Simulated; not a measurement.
**IrRu: the effect of functional**

Crystal: IrRu.

```
Ir Ru
1.0
     1.33909    0.77313    4.39608
    -1.33909    0.77313    4.39608
     0.00000   -1.54625    4.39608
Ir Ru
1 1
Direct
  0.00000 0.00000 0.00000
  0.50000 0.50000 0.50000
```

The cell comes from a database or a generator and needn't be the stable form of this composition.

The cell isn't the ideal one: volume scaled by 0.98.

Alike in all runs:

* Program: an electronic-structure code
* Task: single point
* Potentials or basis: all-electron LAPW, scalar-relativistic
* Cutoff: 292 eV (chosen from the basis error)
* Basis error allowed: 0.001 eV/atom
* k mesh: 11 × 11 × 11
* Occupations: fermi-dirac, width 0.05 eV
* Spin: no spin polarisation

Question: One run gave: pressure 1.0 GPa. Which functional did it use?
A. LDA
B. PBEsol
C. r2SCAN

Answer: B.

```tsv
functional	pressure (GPa)
LDA	-5.0
PBEsol	1.0
r2SCAN	5.6
```

Timing: 3 timed runs behind this (inputs of 2 atoms) needed 66 s to 1.8 min of wall time each, on one thread of Intel Xeon at 2.7 GHz. The hosts were shared, so the times are rough. The program was a development build.
